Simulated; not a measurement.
# GeSb2O: from a guess to a relaxed structure, part 3 of 3

Where does this trial cell of GeSb2O go when cell and atoms are let free?

DFT PBE, scalar-relativistic, plane waves, PAW. Earlier steps stand in the parts before.

### Step 5. Relaxation on the finer mesh

The end of the coarse run is made exact in the group found at a tolerance of 0.06 Å and reduced to its primitive cell.

Input file input.yaml:

```yaml
crystal:
  lattice:
    - [5.3707035645, 0.0, 0.0]
    - [0.0, 5.3707035645, 0.0]
    - [0.0, 0.0, 2.9431628178]
  atoms:
    - { symbol: Ge, position: [0.0, 0.0, 0.0] }
    - { symbol: Sb, position: [0.5, 0.0, 0.0] }
    - { symbol: Sb, position: [0.0, 0.5, 0.0] }
    - { symbol: O, position: [0.5, 0.5, 0.5] }
basis:
  ecutwfc: 420
kpoints:
  mp_grid: { grid: [10, 10, 16] }
hamiltonian:
  xc: pbe
scf:
  occupations: { method: gaussian, width: 0.1 }
output:
  forces: true
  stress: true
  eigenvalues: true
  write_density: true
  write_potential: true
  elf: true
  volumetric_format: npy
relax:
  adjacent_minimum: "off"
  f_tol: 0.01
  max_steps: 80
  cell: { stress_tol: 0.05 }
```

Launch:

```bash
$ dft run input.yaml --threads 1 --pin off --max-ram 2560MiB --backend cpu --events-out ev --progress --plain --runs-dir out
```

The program printed:

```text
Warning: RAYON_NUM_THREADS=1 ignored (pool sized by the plan → 1); use --threads N
Engine: dft, x86_64-unknown-linux-gnu
Pseudopotentials: kind: paw
Pseudopotential: Ge, paw, valence charge 14, recommended cutoff 420 eV (normal), Ge.paw
Pseudopotential: Sb, paw, valence charge 15, recommended cutoff 420 eV (normal), Sb.paw
Pseudopotential: O, paw, valence charge 6, recommended cutoff 420 eV (normal), O.paw
Functional definition: PBE
  parameter kappa = 0.804
  parameter beta = 0.06672455060314922
  exchange = pbe_x(kappa = kappa, mu = beta*pi^2/3)
  correlation = pbe_c(beta = beta)
Crystal: 4 atoms, lattice volume = 84.894 Å³
Basis set: ecut = 420 eV, 1657 PW (Γ), exchange–correlation on 72×72×40 points (8 copies of the dense FFT grid, shifted against one another)
Bands: 30, of which v1, the nominal top of the filled ones, is band 25 counted from 1 (24 counted from 0)
Symmetry: 16 space group operations
Space group: P4/mmm (ITA 123), of the structure as read, at distance tolerance 4.4e-5 Å
k-points: 189 of 1600
Non-local potential: Ge, projectors of the file, l = 0: 2, l = 1: 2, l = 2: 3, l = 3: 1
Non-local potential: Sb, projectors of the file, l = 0: 2, l = 1: 2, l = 2: 2, l = 3: 2
Non-local potential: O, projectors of the file, l = 0: 2, l = 1: 2, l = 2: 1
PAW form: soft (Blöchl's): semilocal exchange-correlation on the pseudo side does not see the compensation charge
PAW one-centre angular grid: Ge, 590 points (default); XC on 64 Gauss nodes
PAW one-centre angular grid: Sb, 590 points (default); XC on 64 Gauss nodes
PAW one-centre angular grid: O, 110 points (default); XC on 64 Gauss nodes
Initial density: superposition of atomic densities (neutral atoms: chi_scale 0, normalization atom), corrected by the library's trained network
Initial wavefunctions: pseudopotential atomic-orbital guess
Functional: x = pbe(κ = 0.804, μ = 0.2195149727645171), c = pbe(β = 0.06672455060314922)
SCF iter   1: F=—  HF=-17827.235960 eV  |F-HF|=—  |Δ(HF+E_count)|=         —  Δρ=3.76e-3  dr2=7.46e-3  ethr=1.77e-3  ⟨swp⟩=6.6  Hψ=24552  notcnv=0
preconditioner: auto → Kerker (q_TF=auto, 2.498 Å⁻¹)  [metal: Δε(μ)=0.007 eV  Ē_g=8.331 eV  σ=0.100 eV  W_gap=0.04  n_scr=22 (ndim 8)  ℏωp=18.0 eV  f_vac=0.000  D(μ)=1.72/eV (n_scr^D=8)]
SCF iter   2: F=—  HF=-17827.233708 eV  |F-HF|=—  |Δ(HF+E_count)|=   2.25e-3  Δρ=1.91e-3  dr2=2.67e-3  ethr=1.49e-5  ⟨swp⟩=2.0  Hψ=8507  notcnv=0  defer=1
SCF iter   3: F=—  HF=-17827.233717 eV  |F-HF|=—  |Δ(HF+E_count)|=   9.52e-6  Δρ=6.28e-4  dr2=2.78e-4  ethr=5.35e-6  ⟨swp⟩=2.0  Hψ=8210  notcnv=0  defer=1
SCF iter   4: F=—  HF=-17827.233472 eV  |F-HF|=—  |Δ(HF+E_count)|=   2.45e-4  Δρ=3.28e-4  dr2=7.80e-5  ethr=5.55e-7  ⟨swp⟩=2.0  Hψ=7870  notcnv=0  defer=1
SCF iter   5: F=—  HF=-17827.233468 eV  |F-HF|=—  |Δ(HF+E_count)|=   4.22e-6  Δρ=9.90e-5  dr2=9.81e-6  ethr=1.56e-7  ⟨swp⟩=2.1  Hψ=9915  notcnv=0  defer=1
SCF iter   6: F=—  HF=-17827.233468 eV  |F-HF|=—  |Δ(HF+E_count)|=   2.71e-8  Δρ=5.05e-5  dr2=2.06e-6  ethr=1.96e-8  ⟨swp⟩=2.8  Hψ=10044  notcnv=0  defer=1
SCF iter   7: F=—  HF=-17827.233467 eV  |F-HF|=—  |Δ(HF+E_count)|=   3.20e-7  Δρ=1.02e-5  dr2=1.56e-7  ethr=4.11e-9  ⟨swp⟩=2.3  Hψ=9376  notcnv=0  defer=1
SCF iter   8: F=-17827.233467 eV  HF=-17827.233467 eV  |F-HF|=9.40e-9  |Δ(HF+E_count)|=   3.25e-9  Δρ=2.60e-6  dr2=1.74e-8  ethr=2.00e-10  ⟨swp⟩=10.4  Hψ=37330  notcnv=0
SCF 1 converged in 8 iterations: F = -17827.233467 eV  dr2 = 1.74e-8
relax step   1: F+E_penalty+E_count = -17827.23346723 eV  Δ(F+E_penalty+E_count) = +0.000e0 eV  max|allowed force component| = 4.092e-29 eV/Å  Δτ_max = 0.0000 Å  P = -0.073 GPa  Ω = 84.894 Å³  (8 SCF iters, dr2 threshold 1.00e-7 eV, accepted)
Crystal: 4 atoms, lattice volume = 84.666 Å³
Initial density: handed on by an earlier stage of this run
Initial wavefunctions: those handed on with the density
iter 1 solved again at ethr=1.31e-6 eV; its pass at ethr=3.10e-3 eV (dr2=6.55e-4 eV) is discarded
SCF iter   1: F=—  HF=-17827.233705 eV  |F-HF|=—  |Δ(HF+E_count)|=         —  Δρ=6.01e-4  dr2=6.46e-4  ethr=1.31e-6  ⟨swp⟩=2.1  Hψ=28532  notcnv=0
preconditioner: auto → Kerker (q_TF=auto, 2.499 Å⁻¹)  [metal: Δε(μ)=0.016 eV  Ē_g=8.340 eV  σ=0.100 eV  W_gap=0.09  n_scr=22 (ndim 8)  ℏωp=18.0 eV  f_vac=0.000  D(μ)=1.75/eV (n_scr^D=8)]
SCF iter   2: F=—  HF=-17827.233665 eV  |F-HF|=—  |Δ(HF+E_count)|=   3.97e-5  Δρ=2.91e-4  dr2=1.98e-4  ethr=1.29e-6  ⟨swp⟩=1.0  Hψ=5670  notcnv=0
SCF iter   3: F=—  HF=-17827.233641 eV  |F-HF|=—  |Δ(HF+E_count)|=   2.43e-5  Δρ=5.30e-5  dr2=9.88e-6  ethr=3.95e-7  ⟨swp⟩=1.0  Hψ=5672  notcnv=0
SCF iter   4: F=—  HF=-17827.233635 eV  |F-HF|=—  |Δ(HF+E_count)|=   6.07e-6  Δρ=2.89e-5  dr2=7.48e-7  ethr=1.98e-8  ⟨swp⟩=2.0  Hψ=8437  notcnv=0
SCF iter   5: F=—  HF=-17827.233634 eV  |F-HF|=—  |Δ(HF+E_count)|=   6.29e-7  Δρ=1.43e-5  dr2=2.14e-7  ethr=1.50e-9  ⟨swp⟩=2.0  Hψ=8190  notcnv=0
SCF iter   6: F=-17827.233634 eV  HF=-17827.233634 eV  |F-HF|=5.31e-10  |Δ(HF+E_count)|=   1.26e-8  Δρ=3.10e-6  dr2=6.60e-9  ethr=1.55e-10  ⟨swp⟩=8.4  Hψ=33963  notcnv=0
SCF 2 converged in 6 iterations: F = -17827.233634 eV  dr2 = 6.60e-9
relax step   2: F+E_penalty+E_count = -17827.23363442 eV  Δ(F+E_penalty+E_count) = -1.672e-4 eV  max|allowed force component| = 6.538e-29 eV/Å  Δτ_max = 0.0000 Å  P = +0.111 GPa  Ω = 84.666 Å³  energy of the carried Pulay correction = +2.541e-4 eV  (6 SCF iters, dr2 threshold 7.77e-8 eV, rejected (line search))
Crystal: 4 atoms, lattice volume = 84.801 Å³
iter 1 solved again at ethr=4.80e-7 eV; its pass at ethr=3.10e-3 eV (dr2=2.40e-4 eV) is discarded
SCF iter   1: F=—  HF=-17827.233640 eV  |F-HF|=—  |Δ(HF+E_count)|=         —  Δρ=3.71e-4  dr2=2.42e-4  ethr=4.80e-7  ⟨swp⟩=2.0  Hψ=28456  notcnv=0
preconditioner: auto → Kerker (q_TF=auto, 2.498 Å⁻¹)  [metal: Δε(μ)=0.011 eV  Ē_g=8.334 eV  σ=0.100 eV  W_gap=0.06  n_scr=22 (ndim 8)  ℏωp=18.0 eV  f_vac=0.000  D(μ)=1.69/eV (n_scr^D=8)]
SCF iter   2: F=—  HF=-17827.233626 eV  |F-HF|=—  |Δ(HF+E_count)|=   1.42e-5  Δρ=1.80e-4  dr2=7.41e-5  ethr=4.80e-7  ⟨swp⟩=1.0  Hψ=5670  notcnv=0
SCF iter   3: F=—  HF=-17827.233614 eV  |F-HF|=—  |Δ(HF+E_count)|=   1.15e-5  Δρ=3.16e-5  dr2=3.23e-6  ethr=1.48e-7  ⟨swp⟩=1.0  Hψ=5673  notcnv=0
SCF iter   4: F=—  HF=-17827.233613 eV  |F-HF|=—  |Δ(HF+E_count)|=   1.61e-6  Δρ=1.61e-5  dr2=2.43e-7  ethr=6.46e-9  ⟨swp⟩=2.0  Hψ=8430  notcnv=0
SCF iter   5: F=—  HF=-17827.233613 eV  |F-HF|=—  |Δ(HF+E_count)|=   1.79e-7  Δρ=8.02e-6  dr2=7.25e-8  ethr=4.87e-10  ⟨swp⟩=2.0  Hψ=8206  notcnv=0
SCF iter   6: F=—  HF=-17827.233613 eV  |F-HF|=—  |Δ(HF+E_count)|=   2.27e-9  Δρ=1.96e-6  dr2=2.91e-9  ethr=1.45e-10  ⟨swp⟩=2.0  Hψ=7563  notcnv=0
SCF iter   7: F=—  HF=-17827.233613 eV  |F-HF|=—  |Δ(HF+E_count)|=   1.24e-9  Δρ=5.01e-7  dr2=2.98e-10  ethr=5.81e-12  ⟨swp⟩=2.0  Hψ=8393  notcnv=0
SCF iter   8: F=-17827.233613 eV  HF=-17827.233613 eV  |F-HF|=3.64e-12  |Δ(HF+E_count)|=  6.18e-11  Δρ=1.68e-7  dr2=3.89e-11  ethr=1.00e-12  ⟨swp⟩=6.1  Hψ=26424  notcnv=0
SCF 3 converged in 8 iterations: F = -17827.233613 eV  dr2 = 3.89e-11
relax step   3: F+E_penalty+E_count = -17827.23361268 eV  Δ(F+E_penalty+E_count) = -1.454e-4 eV  max|allowed force component| = 1.613e-28 eV/Å  Δτ_max = 0.0000 Å  P = +0.002 GPa  Ω = 84.801 Å³  energy of the carried Pulay correction = +1.032e-4 eV  (8 SCF iters, accepted)
Initial wavefunctions: pseudopotential atomic-orbital guess (no wavefunctions were taken with the density)
iter 1 solved again at ethr=2.05e-7 eV; its pass at ethr=3.10e-3 eV (dr2=1.03e-4 eV) is discarded
SCF iter   1: F=—  HF=-17827.233513 eV  |F-HF|=—  |Δ(HF+E_count)|=         —  Δρ=6.18e-6  dr2=5.85e-9  ethr=2.05e-7  ⟨swp⟩=3.1  Hψ=38481  notcnv=0
eigensolver tolerance schedule: the retry pair's looser diagonalisation over-reported the residual by 17544.33 of it (diagonalisation noise at an unbounded share of the residual, at the tolerance the schedule requests for it); recorded, not acted on — ethr = c·dr2/N_el stays at c = 1.0e-1
preconditioner: auto → Kerker (q_TF=auto, 2.498 Å⁻¹)  [metal: Δε(μ)=0.016 eV  Ē_g=8.332 eV  σ=0.100 eV  W_gap=0.09  n_scr=22 (ndim 8)  ℏωp=18.0 eV  f_vac=0.000  D(μ)=1.71/eV (n_scr^D=8)]
SCF iter   2: F=—  HF=-17827.233510 eV  |F-HF|=—  |Δ(HF+E_count)|=   2.51e-6  Δρ=2.95e-6  dr2=3.20e-9  ethr=1.17e-11  ⟨swp⟩=3.3  Hψ=13711  notcnv=0
SCF iter   3: F=—  HF=-17827.233510 eV  |F-HF|=—  |Δ(HF+E_count)|=   1.05e-9  Δρ=1.87e-6  dr2=9.95e-10  ethr=6.40e-12  ⟨swp⟩=2.0  Hψ=6647  notcnv=0
SCF iter   4: F=—  HF=-17827.233510 eV  |F-HF|=—  |Δ(HF+E_count)|=  7.49e-10  Δρ=3.98e-7  dr2=7.16e-11  ethr=1.99e-12  ⟨swp⟩=2.0  Hψ=8488  notcnv=0
iter 5 did not close the SCF: its close was put off for the readings that it lacked (scf_convergence_deferred on its scf_iter line)
SCF iter   5: F=-17827.233510 eV  HF=-17827.233510 eV  |F-HF|=1.46e-11  |Δ(HF+E_count)|=  2.18e-11  Δρ=1.78e-7  dr2=1.75e-11  ethr=1.00e-12  ⟨swp⟩=1.0  Hψ=5670  notcnv=0
iter 6 did not close the SCF: its close was put off for the readings that it lacked (scf_convergence_deferred on its scf_iter line)
SCF iter   6: F=-17827.233510 eV  HF=-17827.233510 eV  |F-HF|=7.28e-12  |Δ(HF+E_count)|=  7.28e-12  Δρ=5.36e-8  dr2=1.66e-12  ethr=1.00e-12  ⟨swp⟩=1.0  Hψ=5670  notcnv=0
iter 7 did not close the SCF: its close was put off for the readings that it lacked (scf_convergence_deferred on its scf_iter line)
SCF iter   7: F=-17827.233510 eV  HF=-17827.233510 eV  |F-HF|=1.09e-11  |Δ(HF+E_count)|=  3.64e-12  Δρ=1.03e-8  dr2=7.88e-14  ethr=1.00e-12  ⟨swp⟩=1.0  Hψ=5670  notcnv=0
iter 8 did not close the SCF: its close was put off for the readings that it lacked (scf_convergence_deferred on its scf_iter line)
SCF iter   8: F=-17827.233510 eV  HF=-17827.233510 eV  |F-HF|=3.64e-12  |Δ(HF+E_count)|=  3.64e-12  Δρ=1.67e-9  dr2=2.22e-15  ethr=1.00e-12  ⟨swp⟩=1.0  Hψ=5670  notcnv=0
SCF iter   9: F=-17827.233510 eV  HF=-17827.233510 eV  |F-HF|=3.64e-12  |Δ(HF+E_count)|=  3.64e-12  Δρ=4.04e-10  dr2=1.59e-16  ethr=1.00e-12  ⟨swp⟩=2.4  Hψ=15032  notcnv=0
SCF 4 converged in 9 iterations: F = -17827.233510 eV  dr2 = 1.59e-16
relax step   4: F+E_penalty+E_count = -17827.23351020 eV  Δ(F+E_penalty+E_count) = +1.025e-4 eV  max|allowed force component| = 1.452e-28 eV/Å  Δτ_max = 0.0000 Å  P = +0.000 GPa  Ω = 84.801 Å³  stress off target by 4.22e-3 GPa  SCF on the basis re-selected at this cell (its energy is not comparable with the rows above)  (9 SCF iters)
basis re-selected at this cell: Δ(F+E_penalty+E_count) = +1.025e-4 eV, ΔP = -0.002 GPa vs the last step (what re-selecting the basis moved, of the pressure what is left beyond the Pulay correction that the steps carried, after the strain that the cell walked since its last selection, with what the two solves' SCF thresholds leave and, on support functions, any second-order correction that the steps lacked; it is no measure of the basis error at this ecutwfc). This SCF's stress stands 4.22e-3 GPa from its target on what of the cell is left free (relax.cell.stress_tol is 5.00e-2 GPa) and its largest allowed force component is 1.45e-28 eV/Å (relax.f_tol is 1.00e-2 eV/Å): within both
SCF converged after 9 iterations
Free energy (F): -17827.233510 eV
Harris-Foulkes:  -17827.233510 eV  (|F-HF|=3.64e-12)
Internal energy: -17827.224966 eV  (E = F + TS)
E sigma→0 (E₀):  -17827.229238 eV
Entropy (-TS):   -0.008544 eV (-2.136 meV/atom)
Fermi energy:    9.756012 eV
--- Per-component energies (eV) ---
  E_band       = -460.614390
  E_kinetic    = 692.645979
  E_local      = -5651.978279  (includes V_loc(G=0)·N_el)
  E_nonlocal   = 1188.919164
  E_hartree    = 2494.265200
  E_xc         = -424.574206
  E_vxc        = -348.839064  (∫ρ·V_xc dr)
  E_paw        = -11323.965035  (= ΣΔE_a)
  E_vpaw       = -1329.895192  (= ΣTr[D̂ρ^β])
  E_aug_tail   = 0.002602  (compensation charges beyond the density's cutoff)
  E_ewald      = -4802.540391
  E_smearing   = -0.008544  (= −TS)
  E_closure    = 0.000000  (closes the sum)
  Σ components = -17827.233510   (vs F -17827.233510, Δ=0.00e0)
--- Forces (eV/Å), atoms counted from 1 ---
  atom   1  Ge     0.00000000     0.00000000     0.00000000
  atom   2  Sb     0.00000000     0.00000000     0.00000000
  atom   3  Sb     0.00000000     0.00000000     0.00000000
  atom   4  O      0.00000000    -0.00000000     0.00000000
  max |Σ_I F_I| component: 4.29e-28 eV/Å
--- Stress (GPa, compression-positive) ---
        0.002433       0.000000       0.000000
        0.000000       0.002433       0.000000
        0.000000       0.000000      -0.004223
  P = ⅓ Tr σ = 0.0002 GPa (0.002 kbar)
--- Band table (eV; the first three rows and the last of 189) ---
  k-point 0: bands = ["-19.8057", "-19.7971", "-19.7218", "-19.7144", "-19.7020", "-19.6908", "-19.6407", "-19.6407", "-19.5745", "-19.5745", "-14.8965", "-14.8845", "-14.8586", "-14.8220", "-14.8220", "-6.4827", "-2.7701", "-0.1466", "3.4175", "4.0156", "4.0156", "7.0442", "7.0442", "9.5291", "11.7311", "11.7311", "13.5216", "14.0820", "16.7608", "17.1801"]
  k-point 1: bands = ["-19.7967", "-19.7882", "-19.7215", "-19.7130", "-19.7006", "-19.6905", "-19.6439", "-19.6439", "-19.5777", "-19.5777", "-14.8927", "-14.8843", "-14.8585", "-14.8234", "-14.8234", "-6.4648", "-2.7135", "-0.0800", "3.4756", "4.0762", "4.0762", "7.0897", "7.0897", "9.4243", "11.7336", "11.7336", "13.2548", "13.5808", "15.9718", "17.3806"]
  k-point 2: bands = ["-19.7727", "-19.7642", "-19.7205", "-19.7075", "-19.6950", "-19.6897", "-19.6529", "-19.6529", "-19.5871", "-19.5871", "-14.8836", "-14.8818", "-14.8581", "-14.8273", "-14.8273", "-6.4135", "-2.5442", "0.1198", "3.6496", "4.2556", "4.2556", "7.2214", "7.2214", "9.1207", "11.7210", "11.7368", "11.7368", "13.7581", "14.3672", "16.6326"]
  k-point 188: bands = ["-19.7270", "-19.7202", "-19.7086", "-19.7086", "-19.6980", "-19.6980", "-19.6636", "-19.6561", "-19.5193", "-19.5193", "-14.8908", "-14.8596", "-14.8596", "-14.8575", "-14.8006", "-5.9708", "1.6111", "1.8644", "1.8644", "5.0996", "5.0996", "6.2862", "6.4592", "9.2032", "9.2032", "11.2053", "11.4994", "13.1504", "13.1504", "13.2237"]
--- Relaxed structure (3 steps of the walk, 2 accepted, 1 SCFs on fresh bases) ---
  F+E_penalty+E_count = -17827.23351020 eV   max|allowed force component| = 1.452e-28 eV/Å   (the final SCF, on the basis selected at the relaxed cell)
  cell:  # Å, volume = 84.8008 Å³
    - [5.370106417177233, 0.0, 0.0]
    - [0.0, 5.370106417177233, 0.0]
    - [0.0, 0.0, 2.9405879912493926]
  atoms:
    - { symbol: Ge, position: [1.7099341837635168e-40, 2.393907857268924e-40, 0.0] }
    - { symbol: Sb, position: [0.49999999999999994, -4.445828877785144e-40, 0.0] }
    - { symbol: Sb, position: [-2.4281065409441943e-39, 0.49999999999999994, 0.0] }
    - { symbol: O, position: [0.49999999999999994, 0.49999999999999994, 0.49999999999999994] }
```

Run time: 2.1 min. Hardware: 1 thread of Intel Xeon at 2.70GHz, shared host; peak memory 0.66 GiB.

Relaxation path:

| step | E - E(step 1) (eV/cell) | largest force component (eV/Å) | pressure (GPa) | volume (Å³) |
| --- | --- | --- | --- | --- |
| 1 | 0.0000 | 0.0000 | -0.07 | 84.89 |
| 2 | -0.0002 | 0.0000 | 0.11 | 84.67 |
| 3 | -0.0001 | 0.0000 | 0.00 | 84.80 |
| 4 | 0.0000 | 0.0000 | 0.00 | 84.80 |

Step 1 is the start. Step 4 repeats the geometry before it on a plane-wave basis chosen anew for that cell, so its energy need not be comparable with the rows above. Step 2 was tried and not accepted.

|  | before | after | change |
| --- | --- | --- | --- |
| a (Å) | 5.371 | 5.370 | 0.0 % |
| b (Å) | 5.371 | 5.370 | 0.0 % |
| c (Å) | 2.943 | 2.941 | -0.1 % |
| volume (Å³/atom) | 21.22 | 21.20 | -0.1 % |
| shortest distance (Å) | 2.685 | 2.685 | 0.0 % |
| space group (0.01 Å) | P4/mmm | P4/mmm | same |

The run keeps the 16 symmetry operations of the start, so it could not have lowered the symmetry.

Density in a lattice plane of the grid's cell (edges 5.37 and 5.37 Å, at 0.000 of the third edge), which holds Ge and Sb.

Ten even steps from '0' (0.06 e/Å³) to '9' (56.47 e/Å³):
```
420000000001210000000002
000000000000000000000000
000000000000000000000000
000000000000000000000000
000000000000000000000000
000000000000000000000000
000000000000000000000000
000000000000000000000000
210000000000000000000001
321000000000000000000012
210000000000000000000001
000000000000000000000000
000000000000000000000000
000000000000000000000000
000000000000000000000000
000000000000000000000000
000000000000000000000000
000000000000000000000000
420000000001210000000002
951000000012321000000015
```
Columns run along the first of these edges and rows up along the second, over one cell in 24 and 20 even steps from the bottom left corner. Atoms in the plane (fractional): Ge at (0.00, 0.00), Sb at (0.50, 1.00), Sb at (1.00, 0.50).

ELF in the same plane.

Values, 12 rows by 12 columns:
```
0.10 0.26 0.45 0.55 0.39 0.18 0.05 0.18 0.39 0.55 0.45 0.26
0.45 0.45 0.43 0.35 0.40 0.35 0.33 0.35 0.40 0.35 0.43 0.45
0.60 0.55 0.35 0.17 0.20 0.28 0.29 0.28 0.20 0.17 0.35 0.55
0.38 0.39 0.40 0.20 0.07 0.07 0.08 0.07 0.07 0.20 0.40 0.39
0.04 0.18 0.35 0.28 0.07 0.05 0.04 0.05 0.07 0.28 0.35 0.18
0.00 0.05 0.33 0.29 0.08 0.04 0.03 0.04 0.08 0.29 0.33 0.05
0.04 0.18 0.35 0.28 0.07 0.05 0.04 0.05 0.07 0.28 0.35 0.18
0.38 0.39 0.40 0.20 0.07 0.07 0.08 0.07 0.07 0.20 0.40 0.39
0.60 0.55 0.35 0.17 0.20 0.28 0.29 0.28 0.20 0.17 0.35 0.55
0.45 0.45 0.43 0.35 0.40 0.35 0.33 0.35 0.40 0.35 0.43 0.45
0.10 0.26 0.45 0.55 0.39 0.18 0.05 0.18 0.39 0.55 0.45 0.26
0.34 0.10 0.45 0.60 0.38 0.04 0.00 0.04 0.38 0.60 0.45 0.10
```
Columns run along the first of these edges and rows up along the second, over one cell in 12 and 12 even steps from the bottom left corner. Atoms in the plane (fractional): Ge at (0.00, 0.00), Sb at (0.50, 1.00), Sb at (1.00, 0.50).

Both are smooth fields of the valence electrons: close to the nuclei they are not physical.

Outside the cores ELF peaks at 0.83 in the shell around O, 0.6 Å from O; 0.60 on the Sb–Ge line, 1.3 Å from Sb; 0.59 on the Sb–Sb line, 1.4 Å from Sb.

### Step 6. Outcome

This closing draws on all 3 parts. Changes of volume or cell count from the first structure of part 1.

| quantity | value |
| --- | --- |
| symmetry at the end (tolerance 0.05 Å) | space group P4/mmm (No. 123) |
| conventional cell | a = 5.370 Å, b = 5.370 Å, c = 2.941 Å, α = 90.00°, β = 90.00°, γ = 90.00° |
| volume | 21.20 Å³/atom |
| energy over the elements (uncorrected; H, N, O, F and Cl as molecules) | +0.42 eV/atom |
| gap on the mesh | none (metal) |

**Reading.** The space group P4/mmm (No. 123) is kept, and the volume per atom grows by 5.1 % from the first guess. With a positive formation energy it can't be a ground state. No finished test with a distortion of lower symmetry is shown, so the end may be a saddle point. The runs treat Sb without spin-orbit coupling.
